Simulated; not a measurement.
# TiGe6Mo2: properties of a relaxed candidate

Aim: for this structure of TiGe6Mo2, see whether it has a gap, which orbitals make up the states near it and how charge is shared, tighten the relaxation and test it by its phonons.

Program: an electronic-structure code. Level of theory: DFT PBE, scalar-relativistic, plane waves, PAW. These are calculated values, not measurements.

1 further run of the same task is left out (set aside as unsound or not needed).

## (1) The starting structure

It takes space group Immm (No. 71, orthorhombic). The conventional cell has a = 3.346 Å, b = 8.395 Å, c = 10.040 Å, α = 90.00°, β = 90.00°, γ = 90.00°. Ti (site symmetry mmm) is surrounded by 10 Ge at 2.75 to 2.84 Å. Ge (site symmetry m2m) is surrounded by 5 Ge at 2.72 to 2.81 Å and 4 Mo at 2.73 Å and 1 Ti at 2.84 Å. Ge (site symmetry m) is surrounded by 3 Mo at 2.71 to 2.84 Å and 5 Ge at 2.71 to 2.81 Å and 2 Ti at 2.75 Å. Around Mo (site symmetry mm2) lie 10 Ge at 2.71 to 2.84 Å.

As a file:

```cif
data_structure
_symmetry_space_group_name_H-M 'Immm'
_symmetry_Int_Tables_number 71
_cell_length_a 3.3462
_cell_length_b 8.3952
_cell_length_c 10.0397
_cell_angle_alpha 90.000
_cell_angle_beta 90.000
_cell_angle_gamma 90.000
_cell_volume 282.03
loop_
_atom_site_label
_atom_site_type_symbol
_atom_site_symmetry_multiplicity
_atom_site_Wyckoff_symbol
_atom_site_fract_x
_atom_site_fract_y
_atom_site_fract_z
_atom_site_occupancy
Ti1 Ti 2 a 0.00000 0.00000 0.00000 1
Ge1 Ge 4 g 0.00000 0.66178 0.00000 1
Ge2 Ge 8 l 0.00000 0.66146 0.33023 1
Mo1 Mo 4 i 0.50000 0.50000 0.83337 1
```

The cell was relaxed beforehand at this level, from a generated guess; it needn't be the stable form of this composition. At a tolerance of 0.05 Å it has space group Immm (No. 71); it has 15.67 Å³/atom, an uncorrected energy of -0.20 eV/atom over the elements.

## (2) Static run: bands, density of states and charges

Contents of input.yaml:

```yaml
crystal:
  lattice:
    - [-1.6730876742, 4.1975869675, 5.019841618]
    - [1.6730876742, -4.1975869675, 5.019841618]
    - [1.6730876742, 4.1975869675, -5.019841618]
  atoms:
    - { symbol: Ti, position: [0.0, 0.0, 0.0] }
    - { symbol: Ge, position: [0.6617768191, 0.0, 0.6617768191] }
    - { symbol: Ge, position: [0.9916956639, 0.3302328009, 0.661462863] }
    - { symbol: Ge, position: [0.331230062, 0.6697671991, 0.661462863] }
    - { symbol: Ge, position: [0.3382231809, 0.0, 0.3382231809] }
    - { symbol: Ge, position: [0.668769938, 0.3302328009, 0.338537137] }
    - { symbol: Ge, position: [0.0083043361, 0.6697671991, 0.338537137] }
    - { symbol: Mo, position: [0.3333689633, 0.3333689633, 0.0] }
    - { symbol: Mo, position: [0.6666310367, 0.6666310367, 0.0] }
basis:
  ecutwfc: 420
kpoints:
  mp_grid: { grid: [12, 12, 12] }
  band_path:
    path:
      - [[0.0, 0.0, 0.0], [0.5, 0.5, -0.5], [0.27777137, 0.72222863, -0.27777137]]
      - [[-0.27777137, 0.27777137, 0.27777137], [0.0, 0.0, 0.0], [0.42480723, -0.42480723, 0.42480723]]
      - [[0.57519277, 0.42480723, -0.42480723], [0.5, 0.5, -0.5]]
      - [[0.0, 0.0, 0.0], [0.0, 0.5, 0.0], [0.25, 0.25, 0.25], [0.5, 0.0, 0.0], [0.0, 0.0, 0.0], [0.0, 0.0, 0.5], [0.25, 0.25, 0.25]]
    npoints: 14
hamiltonian:
  xc: pbe
scf:
  occupations: { method: gaussian, width: 0.1 }
  n_extra_bands: 22
output:
  forces: true
  stress: true
  eigenvalues: true
  populations: true
  dos: { projected: true, de: 0.02, nscf_kmesh: { grid: [15, 15, 15] } }
  bader: true
  write_density: true
  write_potential: true
  elf: true
  volumetric_format: npy
```

The run is started by

```console
> dft run input.yaml --threads 4 --pin off --max-ram 8192MiB --backend cpu --events-out ev --progress --plain --runs-dir out
```

The program printed:

```text
Warning: RAYON_NUM_THREADS=4 ignored (pool sized by the plan → 4); use --threads N
basis.fft_grid_basis auto: the FFT boxes are laid along the combinations [[1, 0, 0], [0, 1, 0], [0, 1, 1]] of the cell's own vectors, 6.754, 6.754 and 3.346 Å long. The dense box has 48×48×24 points. Along the cell's own vectors, as sized, it would have 48×48×48, 2.00 times as many. Of the 8 symmetry operations that the crystal satisfies within crystal.symmetry.tolerance (time reversal apart; of a slab, those that keep its plane) the dense box along the cell's own vectors carries 8, and the one as laid loses 4 of those. basis.fft_grid_basis: typed keeps the cell's own vectors: state it where this run's energies or levels are differenced outside the engine with another run's, or held beside a run that keeps those vectors. Those combinations have planes normal to reciprocal vector 3, as the cell's own vectors have. Each planar average written beside output.write_density, output.write_potential has a row for each plane of the box: 24. The volumetric files lie along those combinations, not along the cell's own vectors: a cube or XSF file states them, and fields.json those of NumPy files.
scf.n_extra_bands = 22 over 62 filled bands (N_el = 124.0): the run solves 84 bands
Engine: dft, aarch64-unknown-linux-gnu
Pseudopotentials: kind: paw
Pseudopotential: Ti, paw, valence charge 12, recommended cutoff 420 eV (normal), Ti.paw
Pseudopotential: Ge, paw, valence charge 14, recommended cutoff 420 eV (normal), Ge.paw
Pseudopotential: Mo, paw, valence charge 14, recommended cutoff 420 eV (normal), Mo.paw
Functional definition: PBE
  parameter kappa = 0.804
  parameter beta = 0.06672455060314922
  exchange = pbe_x(kappa = kappa, mu = beta*pi^2/3)
  correlation = pbe_c(beta = beta)
Crystal: 9 atoms, lattice volume = 141.016 Å³
Basis set: ecut = 420 eV, 2771 PW (Γ), FFT grids on a1, a2, a2+a3, exchange–correlation on 96×96×48 points (8 copies of the dense FFT grid, shifted against one another)
Bands: 84, of which v1, the nominal top of the filled ones, is band 62 counted from 1 (61 counted from 0)
Symmetry: 8 space group operations
Space group: Immm (ITA 71), of the structure as read, at distance tolerance 5.2e-5 Å
k-points: 280 of 1728
Non-local potential: Ti, projectors of the file, l = 0: 3, l = 1: 2, l = 2: 3, l = 3: 1
Non-local potential: Ge, projectors of the file, l = 0: 2, l = 1: 2, l = 2: 3, l = 3: 1
Non-local potential: Mo, projectors of the file, l = 0: 3, l = 1: 2, l = 2: 2, l = 3: 1
PAW form: soft (Blöchl's): semilocal exchange-correlation on the pseudo side does not see the compensation charge
PAW one-centre angular grid: Ti, 590 points (default); XC on 64 Gauss nodes
PAW one-centre angular grid: Ge, 590 points (default); XC on 64 Gauss nodes
PAW one-centre angular grid: Mo, 590 points (default); XC on 64 Gauss nodes
Initial density: superposition of atomic densities (neutral atoms: chi_scale 0, normalization atom), corrected by the library's trained network
Initial wavefunctions: pseudopotential atomic-orbital guess
Functional: x = pbe(κ = 0.804, μ = 0.2195149727645171), c = pbe(β = 0.06672455060314922)
SCF iter   1: F=—  HF=-38183.440060 eV  |F-HF|=—  |Δ(HF+E_count)|=         —  Δρ=5.13e-3  dr2=2.96e-2  ethr=1.77e-3  ⟨swp⟩=5.0  Hψ=78236  notcnv=0  defer=1141
preconditioner: auto → Kerker (q_TF=auto, 2.670 Å⁻¹)  [metal: Δε(μ)=0.006 eV  Ē_g=20.668 eV  σ=0.100 eV  W_gap=0.03  n_scr=50 (ndim 8)  ℏωp=31.3 eV  f_vac=0.000  D(μ)=3.49/eV (n_scr^D=24)]
SCF iter   2: F=—  HF=-38183.440328 eV  |F-HF|=—  |Δ(HF+E_count)|=   2.68e-4  Δρ=2.93e-3  dr2=1.14e-2  ethr=2.39e-5  ⟨swp⟩=2.0  Hψ=29978  notcnv=0  defer=1244
SCF iter   3: F=—  HF=-38183.438906 eV  |F-HF|=—  |Δ(HF+E_count)|=   1.42e-3  Δρ=4.00e-4  dr2=4.83e-4  ethr=9.22e-6  ⟨swp⟩=2.0  Hψ=24338  notcnv=0  defer=1244
SCF iter   4: F=—  HF=-38183.438829 eV  |F-HF|=—  |Δ(HF+E_count)|=   7.72e-5  Δρ=1.59e-4  dr2=4.48e-5  ethr=3.90e-7  ⟨swp⟩=2.0  Hψ=33455  notcnv=0  defer=1244
SCF iter   5: F=—  HF=-38183.438728 eV  |F-HF|=—  |Δ(HF+E_count)|=   1.00e-4  Δρ=7.32e-5  dr2=8.11e-6  ethr=3.61e-8  ⟨swp⟩=2.0  Hψ=33477  notcnv=0  defer=1244
SCF iter   6: F=—  HF=-38183.438727 eV  |F-HF|=—  |Δ(HF+E_count)|=   1.10e-6  Δρ=1.60e-5  dr2=5.17e-7  ethr=6.54e-9  ⟨swp⟩=2.0  Hψ=31765  notcnv=0  defer=1244
SCF iter   7: F=-38183.438727 eV  HF=-38183.438727 eV  |F-HF|=1.55e-8  |Δ(HF+E_count)|=   1.68e-8  Δρ=3.85e-6  dr2=3.07e-8  ethr=8.06e-11  ⟨swp⟩=11.6  Hψ=148753  notcnv=0
SCF 1 converged in 7 iterations: F = -38183.438727 eV  dr2 = 3.07e-8
NSCF: frozen V_eff on 158 k-points
NSCF: frozen V_eff on 512 k-points
SCF converged after 7 iterations
Free energy (F): -38183.438727 eV
Harris-Foulkes:  -38183.438727 eV  (|F-HF|=1.55e-8)
Internal energy: -38183.421002 eV  (E = F + TS)
E sigma→0 (E₀):  -38183.429865 eV
Entropy (-TS):   -0.017725 eV (-1.969 meV/atom)
Fermi energy:    15.356308 eV
--- Per-component energies (eV) ---
  E_band       = -700.897157
  E_kinetic    = 1830.320796
  E_local      = -14267.499179  (includes V_loc(G=0)·N_el)
  E_nonlocal   = 2804.648864
  E_hartree    = 6120.119989
  E_xc         = -923.512217
  E_vxc        = -975.597185  (∫ρ·V_xc dr)
  E_paw        = -19568.281857  (= ΣΔE_a)
  E_vpaw       = -2333.008317  (= ΣTr[D̂ρ^β])
  E_aug_tail   = 0.002133  (compensation charges beyond the density's cutoff)
  E_ewald      = -14179.219530
  E_smearing   = -0.017725  (= −TS)
  E_closure    = 0.000000  (closes the sum)
  Σ components = -38183.438727   (vs F -38183.438727, Δ=0.00e0)
--- Forces (eV/Å), atoms counted from 1 ---
  atom   1  Ti     0.00000000     0.00000000    -0.00000000
  atom   2  Ge     0.00000000     0.00051924     0.00000000
  atom   3  Ge     0.00000000    -0.00185897    -0.00191640
  atom   4  Ge     0.00000000    -0.00185897     0.00191640
  atom   5  Ge     0.00000000    -0.00051924     0.00000000
  atom   6  Ge     0.00000000     0.00185897    -0.00191640
  atom   7  Ge     0.00000000     0.00185897     0.00191640
  atom   8  Mo     0.00000000     0.00000000    -0.00255946
  atom   9  Mo     0.00000000     0.00000000     0.00255946
  max |Σ_I F_I| component: 5.20e-18 eV/Å
--- Stress (GPa, compression-positive) ---
       -0.012797       0.000000       0.000000
        0.000000       0.009045       0.000000
        0.000000       0.000000       0.008528
  P = ⅓ Tr σ = 0.0016 GPa (0.016 kbar)
--- Band table (eV; the first three rows and the last of 280) ---
  k-point 0: bands = ["-45.3837", "-45.3788", "-41.2730", "-19.5536", "-19.5134", "-19.5084", "-19.4779", "-19.4243", "-19.4173", "-17.6089", "-17.5820", "-17.4706", "-9.0514", "-9.0499", "-9.0355", "-9.0306", "-9.0280", "-9.0160", "-9.0152", "-9.0144", "-9.0065", "-9.0051", "-8.9844", "-8.9779", "-8.9779", "-8.9772", "-8.9627", "-8.9598", "-8.9526", "-8.9483", "-8.9348", "-8.9277", "-8.9273", "-8.9076", "-8.9046", "-8.9036", "-8.9027", "-8.8898", "-8.8882", "-8.8832", "-8.8749", "-8.8734", "2.4532", "5.1747", "5.3057", "6.5089", "6.5490", "9.5475", "9.8478", "10.1319", "10.7399", "13.3531", "13.4926", "13.5731", "13.6182", "13.6594", "13.6635", "14.2503", "14.6714", "14.7802", "15.3906", "16.3066", "16.4467", "16.5001", "16.9412", "18.2395", "18.7715", "18.8183", "18.9385", "19.1798", "19.2128", "19.4319", "19.6290", "19.7064", "19.8829", "20.0754", "20.1008", "20.8622", "20.9141", "21.0577", "21.1238", "21.1765", "21.6248", "22.0263"]
  k-point 1: bands = ["-45.3831", "-45.3782", "-41.2725", "-19.5523", "-19.5124", "-19.5072", "-19.4768", "-19.4346", "-19.4273", "-17.6081", "-17.5811", "-17.4775", "-9.0490", "-9.0476", "-9.0338", "-9.0297", "-9.0275", "-9.0155", "-9.0151", "-9.0139", "-9.0069", "-9.0044", "-8.9874", "-8.9805", "-8.9778", "-8.9771", "-8.9605", "-8.9565", "-8.9514", "-8.9440", "-8.9379", "-8.9258", "-8.9241", "-8.9084", "-8.9078", "-8.9049", "-8.9011", "-8.8935", "-8.8892", "-8.8831", "-8.8762", "-8.8742", "2.5651", "5.2026", "5.3418", "6.6066", "6.6193", "9.6933", "9.8456", "9.9876", "10.9735", "13.3048", "13.4448", "13.4719", "13.5429", "13.6129", "13.7317", "14.0977", "14.6076", "14.7021", "15.3311", "16.2041", "16.2537", "16.3696", "16.9673", "17.6659", "18.0444", "18.1296", "18.4555", "18.9402", "19.0209", "19.2062", "19.3630", "19.7267", "19.8709", "20.2333", "20.2518", "21.4546", "21.4874", "21.7512", "21.8765", "21.9645", "22.2881", "22.4705"]
  k-point 2: bands = ["-45.3813", "-45.3765", "-41.2711", "-19.5487", "-19.5096", "-19.5041", "-19.4739", "-19.4627", "-19.4547", "-17.6061", "-17.5789", "-17.4962", "-9.0426", "-9.0413", "-9.0302", "-9.0275", "-9.0256", "-9.0176", "-9.0171", "-9.0098", "-9.0074", "-9.0025", "-8.9917", "-8.9876", "-8.9784", "-8.9741", "-8.9542", "-8.9495", "-8.9485", "-8.9429", "-8.9332", "-8.9209", "-8.9198", "-8.9142", "-8.9131", "-8.9073", "-8.8994", "-8.8976", "-8.8927", "-8.8846", "-8.8792", "-8.8766", "2.8969", "5.3065", "5.4553", "6.8185", "6.8676", "9.3612", "10.1106", "10.3778", "11.2306", "12.8911", "12.9244", "13.1279", "13.5970", "13.6551", "13.8429", "14.0155", "14.3977", "14.4794", "15.1397", "15.6564", "15.7021", "16.4877", "16.9257", "17.0560", "17.0812", "17.1049", "17.7315", "18.0801", "18.1430", "19.2372", "19.4725", "20.1535", "20.2099", "20.6714", "20.8956", "21.9380", "22.0165", "22.2071", "22.4109", "23.6045", "24.1700", "24.2866"]
  k-point 279: bands = ["-45.3836", "-45.3789", "-41.2730", "-19.5536", "-19.5177", "-19.5043", "-19.4780", "-19.4243", "-19.4173", "-17.6089", "-17.5820", "-17.4706", "-9.0617", "-9.0298", "-9.0257", "-9.0240", "-9.0178", "-9.0172", "-9.0145", "-9.0132", "-9.0049", "-9.0029", "-8.9999", "-8.9978", "-8.9959", "-8.9638", "-8.9592", "-8.9540", "-8.9487", "-8.9282", "-8.9251", "-8.9218", "-8.9203", "-8.9188", "-8.9148", "-8.9129", "-8.9041", "-8.8939", "-8.8931", "-8.8924", "-8.8783", "-8.8759", "3.8236", "4.0026", "4.0694", "5.5628", "8.3582", "8.7697", "10.8831", "11.1599", "12.2469", "12.6655", "13.2012", "13.3029", "13.8361", "13.9550", "14.4219", "14.5787", "14.6603", "14.7491", "15.3568", "15.3675", "15.3707", "15.9939", "16.6061", "16.7532", "17.0525", "17.2060", "17.4563", "18.2516", "18.6770", "18.8028", "19.6056", "19.6395", "19.7176", "21.6243", "21.9589", "22.0555", "22.2729", "22.6285", "23.9108", "24.1469", "24.2240", "24.2953"]
--- Löwdin populations: 9 sites ---
  site symbol       q [e]
     0     Ti     11.4721
     1     Ge     14.0299
     2     Ge     14.0700
     3     Ge     14.0700
     4     Ge     14.0299
     5     Ge     14.0700
     6     Ge     14.0700
     7     Mo     13.9090
     8     Mo     13.9090
  spilling = 0.002986 (of n_electrons = 124.000000)
--- Bader charges: 9 sites ---
  site symbol  charge [e]  shift [e]
     0     Ti      1.1807     0.0058
     1     Ge     -0.2343     0.0004
     2     Ge     -0.3298     0.0013
     3     Ge     -0.3298     0.0013
     4     Ge     -0.2343     0.0004
     5     Ge     -0.3298     0.0013
     6     Ge     -0.3298     0.0013
     7     Mo      0.3036     0.0001
     8     Mo      0.3036     0.0001
  estimated error of the sums over rays = 5.6e-4 e
```

Run time: 3.8 min. Hardware: 4 threads of Arm Neoverse V1, shared host; peak memory 3.6 GiB.

By site:

```csv
atom,Löwdin electrons,Bader charge (e),Bader volume (Å³)
Ti1,11.47,+1.18,10.9
Ge2,14.03,-0.23,16.1
Ge3,14.07,-0.33,16.6
Ge4,14.07,-0.33,16.6
Ge5,14.03,-0.23,16.1
Ge6,14.07,-0.33,16.6
Ge7,14.07,-0.33,16.6
Mo8,13.91,+0.30,15.9
Mo9,13.91,+0.30,15.9
```

The Löwdin counts miss 0.37 of the 124 electrons, which the atomic orbitals do not span, so they are no charges.

From bands.tsv, the levels nearest the Fermi level at the path's corners, in eV from the Fermi level:

```
point  band 58  band 59  band 60  band 61  band 62  band 63  band 64  band 65
    Γ    -1.11    -0.69    -0.58     0.03     0.95     1.09     1.14     1.58
    X    -0.78    -0.70    -0.61     0.00     0.01     0.01     0.64     1.25
   F2    -1.65    -1.58    -1.24    -1.23    -1.07     0.53     1.76     2.25
   Σ0    -1.65    -1.58    -1.24    -1.23    -1.07     0.53     1.76     2.25
    Γ    -1.11    -0.69    -0.58     0.03     0.95     1.09     1.14     1.58
   Y0    -0.73    -0.69    -0.60    -0.43     0.08     0.51     0.83     1.25
   U0    -0.73    -0.69    -0.60    -0.43     0.08     0.51     0.83     1.25
    X    -0.78    -0.70    -0.61     0.00     0.01     0.01     0.64     1.25
    Γ    -1.11    -0.69    -0.58     0.03     0.95     1.09     1.14     1.58
    R    -1.74    -1.61    -1.26    -0.96    -0.86    -0.17     1.85     1.86
    W    -1.53    -1.47    -1.17    -1.09    -0.56     0.10     0.22     1.01
    S    -1.40    -0.91    -0.44    -0.24     0.52     0.81     0.95     1.23
    Γ    -1.11    -0.69    -0.58     0.03     0.95     1.09     1.14     1.58
    T    -1.76    -1.58    -1.46    -1.41    -0.81     0.13     0.59     0.78
    W    -1.53    -1.47    -1.17    -1.09    -0.56     0.10     0.22     1.01
```

States per cell in windows of 1 eV, from dos.tsv and pdos.tsv (zero at the Fermi level):

| from | to | total | Ti 3d | Ge 4s | Ge 4p | Mo 4d |
| --- | --- | --- | --- | --- | --- | --- |
| -8 | -7 | 1.91 | 0.06 | 1.02 | 0.51 | 0.27 |
| -7 | -6 | 1.22 | 0.04 | 0.70 | 0.28 | 0.18 |
| -6 | -5 | 1.45 | 0.04 | 0.20 | 0.88 | 0.21 |
| -5 | -4 | 4.07 | 0.14 | 0.25 | 2.76 | 0.74 |
| -4 | -3 | 3.12 | 0.12 | 0.41 | 1.58 | 0.83 |
| -3 | -2 | 5.17 | 0.25 | 0.41 | 2.26 | 2.00 |
| -2 | -1 | 9.79 | 1.00 | 0.37 | 3.73 | 4.41 |
| -1 | 0 | 4.70 | 1.30 | 0.17 | 1.31 | 1.81 |
| 0 | 1 | 3.24 | 1.00 | 0.22 | 0.68 | 1.28 |
| 1 | 2 | 6.05 | 1.41 | 0.81 | 1.12 | 2.57 |
| 2 | 3 | 5.78 | 1.98 | 0.64 | 1.46 | 1.54 |
| 3 | 4 | 6.21 | 1.16 | 0.76 | 2.39 | 1.25 |
| 4 | 5 | 5.42 | 0.60 | 0.37 | 2.76 | 0.78 |
| 5 | 6 | 4.58 | 0.32 | 0.21 | 2.49 | 0.50 |

A further 93 or so states lie below the table's range.

The maps below are laid out on this run's own conventional cell (a, b, c = 3.346, 8.395, 10.040 Å).

Density in a lattice plane of the grid's cell (edges 8.40 and 10.04 Å, at 0.000 of the third edge), which holds Ti and Ge and Mo.

Values in e/Å³, 12 rows by 10 columns:
```
 0.90  0.21  0.20  0.52  0.44  0.23  0.44  0.52  0.20  0.21
 0.18  0.18  0.14  0.13  0.19  0.19  0.19  0.13  0.14  0.18
 1.48  0.35  0.22  0.59  0.49  0.23  0.49  0.59  0.22  0.35
 6.40  1.41  0.35 17.88  4.72  0.28  4.72 17.88  0.35  1.41
 1.42  0.34  0.20  0.48  0.43  0.21  0.43  0.48  0.20  0.34
 0.19  0.19  0.13  0.12  0.17  0.16  0.17  0.12  0.13  0.19
 1.42  0.34  0.20  0.48  0.43  0.21  0.43  0.48  0.20  0.34
 6.40  1.41  0.35 17.88  4.72  0.28  4.72 17.88  0.35  1.41
 1.48  0.35  0.22  0.59  0.49  0.23  0.49  0.59  0.22  0.35
 0.18  0.18  0.14  0.13  0.19  0.19  0.19  0.13  0.14  0.18
 0.90  0.21  0.20  0.52  0.44  0.23  0.44  0.52  0.20  0.21
10.20  0.94  0.34 20.33  5.03  0.28  5.03 20.33  0.34  0.94
```
Columns run along the first of these edges and rows up along the second, over one cell in 10 and 12 even steps from the bottom left corner. Atoms in the plane (fractional): Ti at (0.00, 0.00), Ge at (0.66, 0.00), Ge at (0.66, 0.33), Ge at (0.66, 0.67), Ge at (0.34, 0.00), Ge at (0.34, 0.33), Ge at (0.34, 0.67), Mo at (0.00, 0.33), Mo at (0.00, 0.67).

ELF in the same plane.

Ten even steps from ' ' (0.00) to '@' (0.73):
```
####::--##++--..==++==++==..--++##--::##
....::----====++****++****++====----::..
--====--....::--++++==++++--::....--====
::--==--::::--++**++==++**++--::::--==--
**==::--++======++++==++++======++--::==
%%@@++--**==..  ::======::  ..==**--++@@
++@@**--**==    ::======::    ==**--**@@
@@##::--++++====++**++**++====++++--::##
::::----::--==**##**++**##**==--::----::
==++++--......--++++==++++--......--++++
::::----::--==**##**++**##**==--::----::
@@##::--++++====++**++**++====++++--::##
++@@**--**==    ::======::    ==**--**@@
%%@@++--**==..  ::======::  ..==**--++@@
**==::--++======++++==++++======++--::==
::--==--::::--++**++==++**++--::::--==--
--====--....::--++++==++++--::....--====
....::----====++****++****++====----::..
####::--##++--..==++==++==..--++##--::##
  **++--%%==    ..======..    ==%%--++**
```
Columns run along the first of these edges and rows up along the second, over one cell in 20 and 20 even steps from the bottom left corner. Atoms in the plane (fractional): Ti at (0.00, 0.00), Ge at (0.66, 0.00), Ge at (0.66, 0.33), Ge at (0.66, 0.67), Ge at (0.34, 0.00), Ge at (0.34, 0.33), Ge at (0.34, 0.67), Mo at (0.00, 0.33), Mo at (0.00, 0.67).

Both are smooth fields of the valence electrons: close to the nuclei they are not physical.

Outside the cores ELF peaks at 0.62 on the Ge–Ti line, 1.2 Å from Ge; 0.59 beside Ge, off the lines to its neighbours, 1.2 Å from Ge; 0.53 on the Ge–Mo line, 1.2 Å from Ge.

(Continued in part 2 of 3.)
